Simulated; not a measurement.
# Zr4GePd: what a guessed cell relaxes into

Where does this trial cell of Zr4GePd go when cell and atoms are let free?

Method: DFT PBE, scalar-relativistic, plane waves, PAW.

1 further run of the same task is left out (it didn't finish).

## 1. The system as given

It takes space group F-43m (No. 216, cubic). The conventional cell has a = 7.307 Å, b = 7.307 Å, c = 7.307 Å, α = 90.00°, β = 90.00°, γ = 90.00°. Around Zr (site symmetry 3m) lie 6 Zr at 2.57 to 2.60 Å. Around Ge (site symmetry -43m) lie 12 Zr at 3.03 Å and 4 Pd at 3.16 Å. Pd (site symmetry -43m) is surrounded by 12 Zr at 3.03 Å and 4 Ge at 3.16 Å.

As a file:

```cif
data_structure
_symmetry_space_group_name_H-M 'F-43m'
_symmetry_Int_Tables_number 216
_cell_length_a 7.3068
_cell_length_b 7.3068
_cell_length_c 7.3068
_cell_angle_alpha 90.000
_cell_angle_beta 90.000
_cell_angle_gamma 90.000
_cell_volume 390.11
loop_
_atom_site_label
_atom_site_type_symbol
_atom_site_symmetry_multiplicity
_atom_site_Wyckoff_symbol
_atom_site_fract_x
_atom_site_fract_y
_atom_site_fract_z
_atom_site_occupancy
Zr1 Zr 16 e 0.12579 0.37421 0.37421 1
Ge1 Ge 4 d 0.25000 0.25000 0.75000 1
Pd1 Pd 4 b 0.50000 0.00000 0.00000 1
```

Recipe of the guess: species swapped into a database cell of TmNi4Au (F-43m, No. 216), with Ge on the Tm sites, Zr on the Ni sites and Pd on the Au sites. The dimensions are guesses.

## 2. The guess as it stands, on a coarse mesh

File input.yaml:

```yaml
crystal:
  lattice:
    - [0.0, 3.65340525, 3.65340525]
    - [3.65340525, 0.0, 3.65340525]
    - [3.65340525, 3.65340525, 0.0]
  atoms:
    - { symbol: Zr, position: [0.8742122, 0.37736341, 0.8742122] }
    - { symbol: Zr, position: [0.8742122, 0.8742122, 0.37736341] }
    - { symbol: Zr, position: [0.8742122, 0.8742122, 0.8742122] }
    - { symbol: Zr, position: [0.37736341, 0.8742122, 0.8742122] }
    - { symbol: Ge, position: [0.25, 0.25, 0.25] }
    - { symbol: Pd, position: [0.5, 0.5, 0.5] }
basis:
  ecutwfc: 420
kpoints:
  mp_grid: { grid: [4, 4, 4] }
hamiltonian:
  xc: pbe
scf:
  occupations: { method: gaussian, width: 0.1 }
  lower_state_search: "off"
output:
  forces: true
  stress: true
  eigenvalues: true
```

Started as:

```sh
$ dft run input.yaml --threads 1 --pin off --max-ram 2560MiB --backend cpu --events-out ev --progress --plain --runs-dir out
```

Log, cut to the lines that bear on the results:

```text
[...]
SCF converged after 7 iterations
Free energy (F): -27999.625094 eV
[...]
E sigma→0 (E₀):  -27999.615079 eV
Entropy (-TS):   -0.020030 eV (-3.338 meV/atom)
Fermi energy:    18.963370 eV
[...]
--- Forces (eV/Å), atoms counted from 1 ---
  atom   1  Zr    -0.52419412     0.52419412    -0.52419412
  atom   2  Zr    -0.52419412    -0.52419412     0.52419412
  atom   3  Zr     0.52419412     0.52419412     0.52419412
  atom   4  Zr     0.52419412    -0.52419412    -0.52419412
  atom   5  Ge    -0.00000000     0.00000000     0.00000000
  atom   6  Pd     0.00000000     0.00000000    -0.00000000
[...]
--- Stress (GPa, compression-positive) ---
       34.637082       0.000000      -0.000000
        0.000000      34.637082       0.000000
       -0.000000       0.000000      34.637082
  P = ⅓ Tr σ = 34.6371 GPa (346.371 kbar)
--- Band table (eV; the first three rows and the last of 8) ---
[...]
```

It took 6.3 s on 1 thread of AMD EPYC (Zen 3), shared host; peak memory 0.38 GiB.

From the probe: pressure 34.6 GPa, largest force 0.91 eV/Å, gap on this mesh none (metal). A guess like this is first relaxed loosely on the coarse mesh.

## 3. Rough relaxation on the coarse mesh

input.yaml, as its differences from that of step 2:

```diff
@@ -25 +25,6 @@
   eigenvalues: true
+relax:
+  adjacent_minimum: "off"
+  f_tol: 0.04
+  max_steps: 70
+  cell: { stress_tol: 0.4 }
```

Started as:

```sh
$ dft run input.yaml --threads 1 --pin off --max-ram 2560MiB --backend cpu --events-out ev --progress --plain --runs-dir out
```

Log:

```text
Warning: RAYON_NUM_THREADS=1 ignored (pool sized by the plan → 1); use --threads N
Engine: dft, x86_64-unknown-linux-gnu
Pseudopotentials: kind: paw
Pseudopotential: Zr, paw, valence charge 12, recommended cutoff 420 eV (normal), Zr.paw
Pseudopotential: Ge, paw, valence charge 14, recommended cutoff 420 eV (normal), Ge.paw
Pseudopotential: Pd, paw, valence charge 18, recommended cutoff 420 eV (normal), Pd.paw
Functional definition: PBE
  parameter kappa = 0.804
  parameter beta = 0.06672455060314922
  exchange = pbe_x(kappa = kappa, mu = beta*pi^2/3)
  correlation = pbe_c(beta = beta)
Crystal: 6 atoms, lattice volume = 97.527 Å³
Basis set: ecut = 420 eV, 1917 PW (Γ), exchange–correlation on 72×72×72 points (8 copies of the dense FFT grid, shifted against one another)
Bands: 48, of which v1, the nominal top of the filled ones, is band 40 counted from 1 (39 counted from 0)
Symmetry: 24 space group operations
Space group: F-43m (ITA 216), of the structure as read, at distance tolerance 4.6e-5 Å
k-points: 8 of 64 (time reversal used)
Non-local potential: Zr, projectors of the file, l = 0: 3, l = 1: 2, l = 2: 2, l = 3: 2
Non-local potential: Ge, projectors of the file, l = 0: 2, l = 1: 2, l = 2: 3, l = 3: 1
Non-local potential: Pd, projectors of the file, l = 0: 2, l = 1: 2, l = 2: 2, l = 3: 1
PAW form: soft (Blöchl's): semilocal exchange-correlation on the pseudo side does not see the compensation charge
PAW one-centre angular grid: Zr, 590 points (default); XC on 64 Gauss nodes
PAW one-centre angular grid: Ge, 590 points (default); XC on 64 Gauss nodes
PAW one-centre angular grid: Pd, 590 points (default); XC on 64 Gauss nodes
Initial density: superposition of atomic densities (neutral atoms: chi_scale 0, normalization atom), corrected by the library's trained network
Initial wavefunctions: pseudopotential atomic-orbital guess
Functional: x = pbe(κ = 0.804, μ = 0.2195149727645171), c = pbe(β = 0.06672455060314922)
SCF iter   1: F=—  HF=-27999.709619 eV  |F-HF|=—  |Δ(HF+E_count)|=         —  Δρ=1.69e-2  dr2=5.06e-1  ethr=1.77e-3  ⟨swp⟩=5.2  Hψ=1271  notcnv=0
preconditioner: auto → Resta (q_TF=auto, 2.640 Å⁻¹)  ε∞=4.1  [insulator: Δε(μ)=0.125 eV  Ē_g=17.117 eV  σ=0.100 eV  W_gap=0.60  n_scr=26 (ndim 8)  ℏωp=30.1 eV  f_vac=0.000  D(μ)=2.97/eV (n_scr^D=14)  ε∞_Penn≈4.1]
SCF iter   2: F=—  HF=-27999.646078 eV  |F-HF|=—  |Δ(HF+E_count)|=   6.35e-2  Δρ=8.25e-3  dr2=1.11e-1  ethr=6.32e-4  ⟨swp⟩=2.0  Hψ=469  notcnv=0  defer=10
preconditioner: auto → Kerker (q_TF=auto, 2.640 Å⁻¹)  [metal: Δε(μ)=0.088 eV  Ē_g=17.167 eV  σ=0.100 eV  W_gap=0.43  n_scr=26 (ndim 8)  ℏωp=30.1 eV  f_vac=0.000  D(μ)=3.55/eV (n_scr^D=26)]
SCF iter   3: F=—  HF=-27999.625911 eV  |F-HF|=—  |Δ(HF+E_count)|=   2.02e-2  Δρ=1.68e-3  dr2=3.82e-3  ethr=1.39e-4  ⟨swp⟩=2.0  Hψ=483  notcnv=0  defer=10
SCF iter   4: F=—  HF=-27999.625232 eV  |F-HF|=—  |Δ(HF+E_count)|=   6.79e-4  Δρ=5.65e-4  dr2=5.57e-4  ethr=4.77e-6  ⟨swp⟩=2.0  Hψ=527  notcnv=0  defer=10
SCF iter   5: F=—  HF=-27999.625115 eV  |F-HF|=—  |Δ(HF+E_count)|=   1.17e-4  Δρ=2.20e-4  dr2=6.82e-5  ethr=6.96e-7  ⟨swp⟩=2.0  Hψ=499  notcnv=0  defer=10
SCF iter   6: F=—  HF=-27999.625095 eV  |F-HF|=—  |Δ(HF+E_count)|=   1.95e-5  Δρ=5.87e-5  dr2=4.75e-6  ethr=8.52e-8  ⟨swp⟩=2.0  Hψ=544  notcnv=0  defer=16
SCF iter   7: F=-27999.625094 eV  HF=-27999.625094 eV  |F-HF|=2.69e-8  |Δ(HF+E_count)|=   9.64e-7  Δρ=9.65e-6  dr2=9.54e-8  ethr=1.25e-10  ⟨swp⟩=7.9  Hψ=1776  notcnv=0
SCF 1 converged in 7 iterations: F = -27999.625094 eV  dr2 = 9.54e-8
relax step   1: F+E_penalty+E_count = -27999.62509420 eV  Δ(F+E_penalty+E_count) = +0.000e0 eV  max|allowed force component| = 5.242e-1 eV/Å  Δτ_max = 0.0000 Å  P = +34.637 GPa  Ω = 97.527 Å³  (7 SCF iters, dr2 threshold 1.00e-7 eV, accepted)
Crystal: 6 atoms, lattice volume = 112.505 Å³
Basis set: ecut = 420 eV, 2133 PW (Γ), exchange–correlation on 72×72×72 points (8 copies of the dense FFT grid, shifted against one another)
Initial density: handed on by an earlier stage of this run
Initial wavefunctions: those handed on with the density
SCF iter   1: F=—  HF=-28003.036472 eV  |F-HF|=—  |Δ(HF+E_count)|=         —  Δρ=4.92e-2  dr2=7.73e0  ethr=3.10e-3  ⟨swp⟩=8.9  Hψ=1426  notcnv=0
preconditioner: auto → Resta (q_TF=auto, 2.578 Å⁻¹)  ε∞=3.7  [insulator: Δε(μ)=0.270 eV  Ē_g=17.120 eV  σ=0.100 eV  W_gap=0.53  n_scr=26 (ndim 8)  ℏωp=28.0 eV  f_vac=0.000  D(μ)=6.89/eV (n_scr^D=64)  ε∞_Penn≈3.7]
SCF iter   2: F=—  HF=-28001.807053 eV  |F-HF|=—  |Δ(HF+E_count)|=    1.23e0  Δρ=1.45e-2  dr2=7.32e-1  ethr=3.10e-3  ⟨swp⟩=2.0  Hψ=602  notcnv=0  defer=12
preconditioner: auto → Kerker (q_TF=auto, 2.578 Å⁻¹)  [metal: Δε(μ)=0.008 eV  Ē_g=16.759 eV  σ=0.100 eV  W_gap=0.05  n_scr=26 (ndim 8)  ℏωp=27.9 eV  f_vac=0.000  D(μ)=5.55/eV (n_scr^D=58)]
SCF iter   3: F=—  HF=-28001.649200 eV  |F-HF|=—  |Δ(HF+E_count)|=   1.58e-1  Δρ=6.09e-3  dr2=7.53e-2  ethr=9.15e-4  ⟨swp⟩=2.0  Hψ=497  notcnv=0  defer=13
SCF iter   4: F=—  HF=-28001.629620 eV  |F-HF|=—  |Δ(HF+E_count)|=   1.96e-2  Δρ=1.19e-3  dr2=1.60e-3  ethr=9.42e-5  ⟨swp⟩=2.0  Hψ=684  notcnv=0  defer=13
SCF iter   5: F=—  HF=-28001.628794 eV  |F-HF|=—  |Δ(HF+E_count)|=   8.26e-4  Δρ=6.13e-4  dr2=3.25e-4  ethr=2.00e-6  ⟨swp⟩=2.0  Hψ=528  notcnv=0  defer=13
SCF iter   6: F=—  HF=-28001.628721 eV  |F-HF|=—  |Δ(HF+E_count)|=   7.28e-5  Δρ=2.25e-4  dr2=5.65e-5  ethr=4.06e-7  ⟨swp⟩=2.0  Hψ=512  notcnv=0  defer=13
SCF iter   7: F=—  HF=-28001.628719 eV  |F-HF|=—  |Δ(HF+E_count)|=   2.19e-6  Δρ=8.27e-5  dr2=1.16e-5  ethr=7.07e-8  ⟨swp⟩=2.0  Hψ=528  notcnv=0  defer=13
SCF iter   8: F=-28001.628717 eV  HF=-28001.628717 eV  |F-HF|=1.80e-7  |Δ(HF+E_count)|=   1.12e-6  Δρ=1.57e-5  dr2=2.66e-7  ethr=7.50e-10  ⟨swp⟩=8.4  Hψ=1656  notcnv=0
SCF 2 converged in 8 iterations: F = -28001.628717 eV  dr2 = 2.66e-7
relax step   2: F+E_penalty+E_count = -28001.62871722 eV  Δ(F+E_penalty+E_count) = -2.004e0 eV  max|allowed force component| = 1.775e-2 eV/Å  Δτ_max = 0.0163 Å  P = +10.688 GPa  Ω = 112.505 Å³  energy of the carried Pulay correction = -4.543e-3 eV  (8 SCF iters, dr2 threshold 6.00e-7 eV, accepted)
Crystal: 6 atoms, lattice volume = 120.735 Å³
Basis set: ecut = 420 eV, 2397 PW (Γ), exchange–correlation on 72×72×72 points (8 copies of the dense FFT grid, shifted against one another)
iter 1 solved again at ethr=2.47e-3 eV; its pass at ethr=3.10e-3 eV (dr2=1.97e0 eV) is discarded
SCF iter   1: F=—  HF=-28002.265769 eV  |F-HF|=—  |Δ(HF+E_count)|=         —  Δρ=2.46e-2  dr2=1.98e0  ethr=2.47e-3  ⟨swp⟩=1.0  Hψ=1703  notcnv=0
preconditioner: auto → Kerker (q_TF=auto, 2.547 Å⁻¹)  [metal: Δε(μ)=0.013 eV  Ē_g=4.463 eV  σ=0.100 eV  W_gap=0.07  n_scr=26 (ndim 8)  ℏωp=18.5 eV  f_vac=0.000  D(μ)=5.88/eV (n_scr^D=58)]
SCF iter   2: F=—  HF=-28002.006968 eV  |F-HF|=—  |Δ(HF+E_count)|=   2.59e-1  Δρ=1.23e-2  dr2=1.82e-1  ethr=2.47e-3  ⟨swp⟩=2.0  Hψ=541  notcnv=0
SCF iter   3: F=—  HF=-28001.976656 eV  |F-HF|=—  |Δ(HF+E_count)|=   3.03e-2  Δρ=4.64e-3  dr2=8.08e-2  ethr=2.27e-4  ⟨swp⟩=2.0  Hψ=522  notcnv=0  defer=2
SCF iter   4: F=—  HF=-28001.959979 eV  |F-HF|=—  |Δ(HF+E_count)|=   1.67e-2  Δρ=2.22e-3  dr2=1.08e-2  ethr=1.01e-4  ⟨swp⟩=2.0  Hψ=463  notcnv=0  defer=2
SCF iter   5: F=—  HF=-28001.956988 eV  |F-HF|=—  |Δ(HF+E_count)|=   2.99e-3  Δρ=7.52e-4  dr2=1.06e-3  ethr=1.35e-5  ⟨swp⟩=2.0  Hψ=532  notcnv=0  defer=2
SCF iter   6: F=—  HF=-28001.956671 eV  |F-HF|=—  |Δ(HF+E_count)|=   3.18e-4  Δρ=1.61e-4  dr2=6.42e-5  ethr=1.33e-6  ⟨swp⟩=2.1  Hψ=681  notcnv=0  defer=2
SCF iter   7: F=—  HF=-28001.956656 eV  |F-HF|=—  |Δ(HF+E_count)|=   1.42e-5  Δρ=7.59e-5  dr2=1.26e-5  ethr=8.02e-8  ⟨swp⟩=2.0  Hψ=534  notcnv=0  defer=2
SCF iter   8: F=-28001.956655 eV  HF=-28001.956655 eV  |F-HF|=1.99e-7  |Δ(HF+E_count)|=   1.53e-6  Δρ=1.27e-5  dr2=2.63e-7  ethr=7.50e-10  ⟨swp⟩=8.0  Hψ=1668  notcnv=0
SCF 3 converged in 8 iterations: F = -28001.956655 eV  dr2 = 2.63e-7
relax step   3: F+E_penalty+E_count = -28001.95665464 eV  Δ(F+E_penalty+E_count) = -3.279e-1 eV  max|allowed force component| = 2.212e-2 eV/Å  Δτ_max = 0.0004 Å  P = +2.598 GPa  Ω = 120.735 Å³  energy of the carried Pulay correction = -6.775e-3 eV  (8 SCF iters, dr2 threshold 6.00e-7 eV, accepted)
[... 12 lines left out ...]
relax step   4: F+E_penalty+E_count = -28001.98198855 eV  Δ(F+E_penalty+E_count) = -2.533e-2 eV  max|allowed force component| = 5.870e-3 eV/Å  Δτ_max = 0.0007 Å  P = +0.317 GPa  Ω = 123.637 Å³  energy of the carried Pulay correction = -7.524e-3 eV  (7 SCF iters, dr2 threshold 6.00e-7 eV, accepted)
[... 12 lines left out ...]
relax step   5: F+E_penalty+E_count = -28001.99775112 eV  Δ(F+E_penalty+E_count) = -1.576e-2 eV  max|allowed force component| = 5.703e-3 eV/Å  Δτ_max = 0.0000 Å  P = +0.538 GPa  Ω = 123.637 Å³  stress off target by 5.38e-1 GPa  SCF on the basis re-selected at this cell (its energy is not comparable with the rows above)  (7 SCF iters)
[... 11 lines left out ...]
relax step   6: F+E_penalty+E_count = -28001.99889640 eV  Δ(F+E_penalty+E_count) = -1.145e-3 eV  max|allowed force component| = 6.218e-4 eV/Å  Δτ_max = 0.0003 Å  P = +0.046 GPa  Ω = 124.341 Å³  energy of the carried Pulay correction = -1.364e-4 eV  (6 SCF iters, dr2 threshold 6.00e-7 eV, accepted)
iter 1 solved again at ethr=1.27e-8 eV; its pass at ethr=3.10e-3 eV (dr2=1.01e-5 eV) is discarded
SCF iter   1: F=—  HF=-28001.998727 eV  |F-HF|=—  |Δ(HF+E_count)|=         —  Δρ=2.71e-4  dr2=2.04e-6  ethr=1.27e-8  ⟨swp⟩=3.4  Hψ=2417  notcnv=0
preconditioner: auto → Kerker (q_TF=auto, 2.535 Å⁻¹)  [metal: Δε(μ)=0.085 eV  Ē_g=4.071 eV  σ=0.100 eV  W_gap=0.41  n_scr=26 (ndim 8)  ℏωp=18.2 eV  f_vac=0.000  D(μ)=5.40/eV (n_scr^D=58)]
SCF iter   2: F=—  HF=-28001.998982 eV  |F-HF|=—  |Δ(HF+E_count)|=   2.55e-4  Δρ=1.38e-4  dr2=5.47e-7  ethr=2.55e-9  ⟨swp⟩=1.0  Hψ=384  notcnv=0
SCF iter   3: F=—  HF=-28001.999071 eV  |F-HF|=—  |Δ(HF+E_count)|=   8.89e-5  Δρ=3.50e-6  dr2=1.31e-8  ethr=6.84e-10  ⟨swp⟩=2.0  Hψ=424  notcnv=0
SCF iter   4: F=—  HF=-28001.999071 eV  |F-HF|=—  |Δ(HF+E_count)|=   1.25e-9  Δρ=1.66e-6  dr2=4.27e-9  ethr=1.63e-11  ⟨swp⟩=2.0  Hψ=513  notcnv=0
iter 5 did not close the SCF: its close was put off for the readings that it lacked (scf_convergence_deferred on its scf_iter line)
SCF iter   5: F=-28001.999071 eV  HF=-28001.999071 eV  |F-HF|=1.96e-10  |Δ(HF+E_count)|=   4.45e-9  Δρ=4.07e-7  dr2=1.71e-10  ethr=5.33e-12  ⟨swp⟩=2.0  Hψ=532  notcnv=0
SCF iter   6: F=-28001.999071 eV  HF=-28001.999071 eV  |F-HF|=1.46e-11  |Δ(HF+E_count)|=  5.46e-11  Δρ=9.23e-8  dr2=1.55e-11  ethr=1.00e-12  ⟨swp⟩=2.5  Hψ=1226  notcnv=0
SCF 7 converged in 6 iterations: F = -28001.999071 eV  dr2 = 1.55e-11
relax step   7: F+E_penalty+E_count = -28001.99907065 eV  Δ(F+E_penalty+E_count) = -1.742e-4 eV  max|allowed force component| = 5.547e-4 eV/Å  Δτ_max = 0.0000 Å  P = +0.043 GPa  Ω = 124.341 Å³  stress off target by 4.30e-2 GPa  SCF on the basis re-selected at this cell (its energy is not comparable with the rows above)  (6 SCF iters)
basis re-selected at this cell: Δ(F+E_penalty+E_count) = -1.742e-4 eV, ΔP = -0.003 GPa vs the last step (what re-selecting the basis moved, of the pressure what is left beyond the Pulay correction that the steps carried, after the strain that the cell walked since its last selection, with what the two solves' SCF thresholds leave and, on support functions, any second-order correction that the steps lacked; it is no measure of the basis error at this ecutwfc). This SCF's stress stands 4.30e-2 GPa from its target on what of the cell is left free (relax.cell.stress_tol is 4.00e-1 GPa) and its largest allowed force component is 5.55e-4 eV/Å (relax.f_tol is 4.00e-2 eV/Å): within both
SCF converged after 6 iterations
Free energy (F): -28001.999071 eV
Harris-Foulkes:  -28001.999071 eV  (|F-HF|=1.46e-11)
Internal energy: -28001.972056 eV  (E = F + TS)
E sigma→0 (E₀):  -28001.985563 eV
Entropy (-TS):   -0.027015 eV (-4.502 meV/atom)
Fermi energy:    14.366137 eV
--- Per-component energies (eV) ---
  E_band       = -661.095571
  E_kinetic    = 1968.002840
  E_local      = -6967.992583  (includes V_loc(G=0)·N_el)
  E_nonlocal   = 963.087570
  E_hartree    = 2692.318180
  E_xc         = -892.439398
  E_vxc        = -1042.380602  (∫ρ·V_xc dr)
  E_paw        = -17588.550120  (= ΣΔE_a)
  E_vpaw       = -966.449552  (= ΣTr[D̂ρ^β])
  E_aug_tail   = 0.000562  (compensation charges beyond the density's cutoff)
  E_ewald      = -8176.399107
  E_smearing   = -0.027015  (= −TS)
  E_closure    = 0.000000  (closes the sum)
  Σ components = -28001.999071   (vs F -28001.999071, Δ=0.00e0)
--- Forces (eV/Å), atoms counted from 1 ---
  atom   1  Zr     0.00055475    -0.00055475     0.00055475
  atom   2  Zr     0.00055475     0.00055475    -0.00055475
  atom   3  Zr    -0.00055475    -0.00055475    -0.00055475
  atom   4  Zr    -0.00055475     0.00055475     0.00055475
  atom   5  Ge    -0.00000000     0.00000000     0.00000000
  atom   6  Pd     0.00000000    -0.00000000    -0.00000000
  max |Σ_I F_I| component: 1.85e-16 eV/Å
--- Stress (GPa, compression-positive) ---
        0.043024      -0.000000      -0.000000
       -0.000000       0.043024       0.000000
       -0.000000      -0.000000       0.043024
  P = ⅓ Tr σ = 0.0430 GPa (0.430 kbar)
--- Band table (eV; the first three rows and the last of 8) ---
  k-point 0: bands = ["-69.8732", "-35.5861", "-35.5861", "-35.5861", "-34.2354", "-33.8060", "-33.8060", "-33.8060", "-13.8009", "-12.7322", "-12.7322", "-12.7322", "-12.3897", "-12.3897", "-11.5002", "-11.5002", "-11.5002", "-11.1905", "-11.1905", "-11.1905", "-10.1009", "-10.1009", "-10.0974", "-10.0974", "-10.0974", "5.6327", "9.9511", "11.0506", "11.0506", "11.0506", "11.4873", "11.4873", "11.4873", "11.8058", "11.8058", "12.4899", "13.1173", "13.1173", "13.1173", "13.6476", "13.6476", "15.8750", "15.8750", "15.8750", "18.3530", "18.3530", "18.3530", "18.4708"]
  k-point 1: bands = ["-69.8732", "-35.5863", "-35.5861", "-35.5861", "-34.1921", "-33.8530", "-33.8062", "-33.8062", "-13.6028", "-12.6597", "-12.6456", "-12.6456", "-12.3252", "-12.3252", "-11.6438", "-11.6438", "-11.5352", "-11.4999", "-11.2242", "-11.2242", "-10.1015", "-10.1015", "-10.0979", "-10.0972", "-10.0972", "5.8726", "10.0921", "10.7242", "11.1547", "11.1547", "11.6680", "11.7220", "11.7220", "11.9853", "11.9853", "12.7150", "13.2442", "13.2442", "13.8921", "13.8921", "14.0525", "15.0102", "15.5448", "15.5448", "17.2497", "17.3243", "17.3243", "18.1995"]
  k-point 2: bands = ["-69.8732", "-35.5865", "-35.5861", "-35.5861", "-34.1313", "-33.9176", "-33.8064", "-33.8064", "-13.3815", "-12.5784", "-12.5784", "-12.2891", "-12.1999", "-12.0677", "-12.0677", "-11.9756", "-11.9756", "-11.4996", "-11.2431", "-11.2431", "-10.1019", "-10.1019", "-10.0984", "-10.0971", "-10.0971", "6.1269", "10.0158", "10.8959", "11.2984", "11.2984", "11.6346", "11.6346", "11.8355", "12.5909", "12.7316", "12.7316", "13.1791", "13.1791", "14.1495", "14.1495", "14.7067", "15.2016", "15.6647", "15.6647", "16.0583", "16.0583", "16.2326", "18.0282"]
  k-point 7: bands = ["-69.8732", "-35.5864", "-35.5862", "-35.5862", "-34.0342", "-34.0167", "-33.8069", "-33.8067", "-12.9065", "-12.8673", "-12.4346", "-12.4202", "-12.1167", "-12.0832", "-12.0779", "-12.0620", "-11.6977", "-11.6975", "-11.4103", "-11.4093", "-10.1030", "-10.1016", "-10.0982", "-10.0975", "-10.0972", "6.2449", "10.7626", "10.8869", "11.4111", "11.6143", "11.6702", "11.7634", "11.7692", "12.2680", "12.7336", "13.0472", "13.1408", "13.5907", "13.8259", "14.1393", "14.2734", "15.0528", "15.2372", "15.3141", "15.9691", "16.3503", "16.5020", "16.7391"]
--- Relaxed structure (5 steps of the walk, 5 accepted, 2 SCFs on fresh bases) ---
  F+E_penalty+E_count = -28001.99907065 eV   max|allowed force component| = 5.547e-4 eV/Å   (the final SCF, on the basis selected at the relaxed cell)
  cell:  # Å, volume = 124.3413 Å³
    - [3.3947916169166874e-33, 3.9615193163903504, 3.9615193163903504]
    - [3.9615193163903504, -1.592303760279872e-33, 3.9615193163903504]
    - [3.9615193163903504, 3.9615193163903504, 3.5476527779035545e-33]
  atoms:
    - { symbol: Zr, position: [0.8754596509072803, 0.37362104727816003, 0.8754596509072803] }
    - { symbol: Zr, position: [0.8754596509072803, 0.8754596509072803, 0.37362104727816003] }
    - { symbol: Zr, position: [0.8754596509072803, 0.8754596509072803, 0.8754596509072803] }
    - { symbol: Zr, position: [0.37362104727816003, 0.8754596509072803, 0.8754596509072803] }
    - { symbol: Ge, position: [0.25, 0.25, 0.25] }
    - { symbol: Pd, position: [0.5, 0.5, 0.5] }
```

It took 61 s on 1 thread of AMD EPYC (Zen 3), shared host; peak memory 0.42 GiB.

Relaxation path:

| step | E - E(step 1) (eV/cell) | largest force component (eV/Å) | pressure (GPa) | volume (Å³) |
| --- | --- | --- | --- | --- |
| 1 | 0.0000 | 0.5242 | 34.64 | 97.53 |
| 2 | -2.0036 | 0.0177 | 10.69 | 112.51 |
| 3 | -2.3316 | 0.0221 | 2.60 | 120.73 |
| 4 | -2.3569 | 0.0059 | 0.32 | 123.64 |
| 5 | -2.3727 | 0.0057 | 0.54 | 123.64 |
| 6 | -2.3738 | 0.0006 | 0.05 | 124.34 |
| 7 | -2.3740 | 0.0006 | 0.04 | 124.34 |

Step 1 is the start. Steps 5, 7 each repeat the geometry before them on a plane-wave basis chosen anew, so the energy can jump there without any move.

Lengths and angles in the start's conventional setting:

|  | before | after | change |
| --- | --- | --- | --- |
| a (Å) | 7.307 | 7.923 | +8.4 % |
| b (Å) | 7.307 | 7.923 | +8.4 % |
| c (Å) | 7.307 | 7.923 | +8.4 % |
| volume (Å³/atom) | 16.25 | 20.72 | +27.5 % |
| shortest distance (Å) | 2.567 | 2.791 | +8.7 % |
| space group (0.01 Å) | F-43m | F-43m | same |

Forces and stress were held to the start's 24 operations: a distortion of lower symmetry was not tested.

(Part 1 of 2 ends here.)
